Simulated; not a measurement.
**K2AgBiI6: a relaxation**

Aim: relax the cell and atoms of K2AgBiI6.

Computed with an electronic-structure code (DFT PBEsol, scalar-relativistic, plane waves, PAW, unless a step's input says otherwise).

### 1 The structure to begin with

Symmetry: Fm-3m, No. 225, cubic system. The conventional cell has a = 12.155 Å, b = 12.155 Å, c = 12.155 Å, α = 90.00°, β = 90.00°, γ = 90.00°. Around K (site symmetry -43m) lie 12 I at 4.30 Å. Around Ag (site symmetry m-3m) lie 6 I at 2.99 Å. Bi (site symmetry m-3m) is surrounded by 6 I at 3.08 Å. Around I (site symmetry 4mm) lie 1 Ag at 2.99 Å and 1 Bi at 3.08 Å and 4 K at 4.30 Å.

As a file:

```cif
data_structure
_symmetry_space_group_name_H-M 'Fm-3m'
_symmetry_Int_Tables_number 225
_cell_length_a 12.1550
_cell_length_b 12.1550
_cell_length_c 12.1550
_cell_angle_alpha 90.000
_cell_angle_beta 90.000
_cell_angle_gamma 90.000
_cell_volume 1795.81
loop_
_atom_site_label
_atom_site_type_symbol
_atom_site_symmetry_multiplicity
_atom_site_Wyckoff_symbol
_atom_site_fract_x
_atom_site_fract_y
_atom_site_fract_z
_atom_site_occupancy
K1 K 8 c 0.25000 0.25000 0.75000 1
Ag1 Ag 4 b 0.50000 0.00000 0.00000 1
Bi1 Bi 4 a 0.00000 0.00000 0.00000 1
I1 I 24 e 0.25364 0.00000 0.00000 1
```

Source of the structure: the Materials Project (structure only).

### 2 Probe: one point at the start

File input.yaml:

```yaml
crystal:
  lattice:
    - [0.0, 6.077478, 6.077478]
    - [6.077478, 0.0, 6.077478]
    - [6.077478, 6.077478, 0.0]
  atoms:
    - { symbol: K, position: [0.75, 0.75, 0.75] }
    - { symbol: K, position: [0.25, 0.25, 0.25] }
    - { symbol: Ag, position: [0.5, 0.5, 0.5] }
    - { symbol: Bi, position: [0.0, 0.0, 0.0] }
    - { symbol: I, position: [0.746357, 0.253643, 0.253643] }
    - { symbol: I, position: [0.253643, 0.253643, 0.746357] }
    - { symbol: I, position: [0.253643, 0.746357, 0.746357] }
    - { symbol: I, position: [0.253643, 0.746357, 0.253643] }
    - { symbol: I, position: [0.746357, 0.253643, 0.746357] }
    - { symbol: I, position: [0.746357, 0.746357, 0.253643] }
basis:
  ecutwfc: 420
kpoints:
  mp_grid: { grid: [4, 4, 4] }
hamiltonian:
  xc: pbesol
scf:
  occupations: { method: gaussian, width: 0.1 }
output:
  forces: true
  stress: true
  eigenvalues: true
```

Started as:

```sh
$ dft run input.yaml --threads 2 --pin off --max-ram 5120MiB --backend cpu --events-out ev --progress --plain --runs-dir out
```

What it wrote (excerpt; [...] marks lines left out):

```text
Warning: RAYON_NUM_THREADS=2 ignored (pool sized by the plan → 2); use --threads N
[...]
Pseudopotentials: kind: paw
Pseudopotential: K, paw, valence charge 9, recommended cutoff 420 eV (normal), K.paw
Pseudopotential: Ag, paw, valence charge 19, recommended cutoff 420 eV (normal), Ag.paw
Pseudopotential: Bi, paw, valence charge 15, recommended cutoff 420 eV (normal), Bi.paw
Pseudopotential: I, paw, valence charge 17, recommended cutoff 420 eV (normal), I.paw
Functional definition: PBEsol
[...]
Crystal: 10 atoms, lattice volume = 448.952 Å³
Basis set: ecut = 420 eV, 8801 PW (Γ), exchange–correlation on 120×120×120 points (8 copies of the dense FFT grid, shifted against one another)
[...]
Entropy (-TS):   -0.000000 eV (-0.000 meV/atom)
Fermi energy:    4.316484 eV
[...]
--- Forces (eV/Å), atoms counted from 1 ---
  atom   1  K      0.00000000    -0.00000000    -0.00000000
  atom   2  K     -0.00000000    -0.00000000     0.00000000
  atom   3  Ag     0.00000000    -0.00000000    -0.00000000
  atom   4  Bi     0.00000000    -0.00000000     0.00000000
  atom   5  I      0.05116216    -0.00000000    -0.00000000
  atom   6  I     -0.00000000    -0.00000000     0.05116216
  atom   7  I     -0.05116216     0.00000000     0.00000000
  atom   8  I      0.00000000     0.05116216    -0.00000000
[...]
--- Stress (GPa, compression-positive) ---
       -1.230139      -0.000000       0.000000
       -0.000000      -1.230139      -0.000000
       -0.000000      -0.000000      -1.230139
  P = ⅓ Tr σ = -1.2301 GPa (-12.301 kbar)
--- Band table (eV; the first three rows and the last of 8) ---
[...]
```

Run time: 8 s. Hardware: 2 threads of Arm Neoverse V2, shared host; peak memory 0.95 GiB.

From the probe: pressure -1.2 GPa, largest force 0.05 eV/Å, gap on this mesh 0.73 eV.

(Continued in part 2 of 3.)
